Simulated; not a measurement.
# Ga2O3: symmetry broken, then relaxed

This session takes Ga2O3 and sets out to relax the cell and break the symmetry and see whether a relaxation comes back.

Method: DFT PBE, scalar-relativistic, plane waves, PAW.

## (1) Starting point

It takes space group Cmcm (No. 63, orthorhombic). The conventional cell has a = 2.820 Å, b = 9.394 Å, c = 7.284 Å, α = 90.00°, β = 90.00°, γ = 90.00°. Ga (site symmetry m2m) has 6 O at 1.96 to 2.17 Å in its first shell of neighbours. Around Ga (site symmetry 2/m) lie 6 O at 1.98 to 2.08 Å. Around O (site symmetry m) lie 4 Ga at 1.98 to 2.17 Å. Around O (site symmetry m2m) lie 4 Ga at 1.96 to 2.08 Å.

As a file:

```
CELL_PARAMETERS angstrom
1.41020 -4.69720 0.00000
1.41020 4.69720 0.00000
0.00000 0.00000 7.28403
ATOMIC_POSITIONS crystal
Ga 0.24802 0.75198 0.75000
Ga 0.75198 0.24802 0.25000
Ga 0.00000 0.00000 0.00000
Ga 0.00000 0.00000 0.50000
O 0.36312 0.63687 0.42523
O 0.63687 0.36312 0.57477
O 0.63687 0.36312 0.92523
O 0.36312 0.63687 0.07477
O 0.10703 0.89297 0.25000
O 0.89297 0.10703 0.75000
```

Source of the structure: the Materials Project (structure only).

## (2) Probe: one point at the start

File input.yaml:

```yaml
crystal:
  lattice:
    - [1.410195, -4.697196, 0.0]
    - [1.410195, 4.697196, 0.0]
    - [0.0, 0.0, 7.284028]
  atoms:
    - { symbol: Ga, position: [0.248024, 0.751976, 0.75] }
    - { symbol: Ga, position: [0.751976, 0.248024, 0.25] }
    - { symbol: Ga, position: [0.0, 0.0, 0.0] }
    - { symbol: Ga, position: [0.0, 0.0, 0.5] }
    - { symbol: O, position: [0.363125, 0.636875, 0.425233] }
    - { symbol: O, position: [0.636875, 0.363125, 0.574767] }
    - { symbol: O, position: [0.636875, 0.363125, 0.925233] }
    - { symbol: O, position: [0.363125, 0.636875, 0.074767] }
    - { symbol: O, position: [0.107034, 0.892966, 0.25] }
    - { symbol: O, position: [0.892966, 0.107034, 0.75] }
basis:
  ecutwfc: 420
kpoints:
  mp_grid: { grid: [6, 6, 4] }
hamiltonian:
  xc: pbe
scf:
  occupations: { method: gaussian, width: 0.1 }
output:
  forces: true
  stress: true
  eigenvalues: true
```

On the command line:

```bash
> dft run input.yaml --threads 2 --pin off --max-ram 5120MiB --backend cpu --events-out ev --progress --plain --runs-dir out
```

The program printed, shortened:

```text
[...]
SCF converged after 6 iterations
Free energy (F): -18537.273249 eV
[...]
E sigma→0 (E₀):  -18537.273249 eV
Fermi energy:    10.552463 eV
[...]
--- Forces (eV/Å), atoms counted from 1 ---
  atom   1  Ga     0.00000000    -0.01147026    -0.00000000
  atom   2  Ga     0.00000000     0.01147026     0.00000000
  atom   3  Ga    -0.00000000     0.00000000     0.00000000
  atom   4  Ga    -0.00000000     0.00000000     0.00000000
  atom   5  O      0.00000000    -0.02266862    -0.00129832
  atom   6  O      0.00000000     0.02266862     0.00129832
  atom   7  O      0.00000000     0.02266862    -0.00129832
  atom   8  O      0.00000000    -0.02266862     0.00129832
[...]
--- Stress (GPa, compression-positive) ---
       -0.583910      -0.000000       0.000000
       -0.000000      -0.391463      -0.000000
        0.000000      -0.000000       0.206511
  P = ⅓ Tr σ = -0.2563 GPa (-2.563 kbar)
--- Band table (eV; the first three rows and the last of 39) ---
[...]
```

Run time: 4.3 s. Hardware: 2 threads of Arm Neoverse V2, shared host; peak memory 0.47 GiB.

From the probe: pressure -0.3 GPa, largest force 0.05 eV/Å, gap on this mesh 1.23 eV. The gap decides the next run's mesh: 10×10×4 points and a smearing of 0.02 eV.

[end of part 1 of 4]
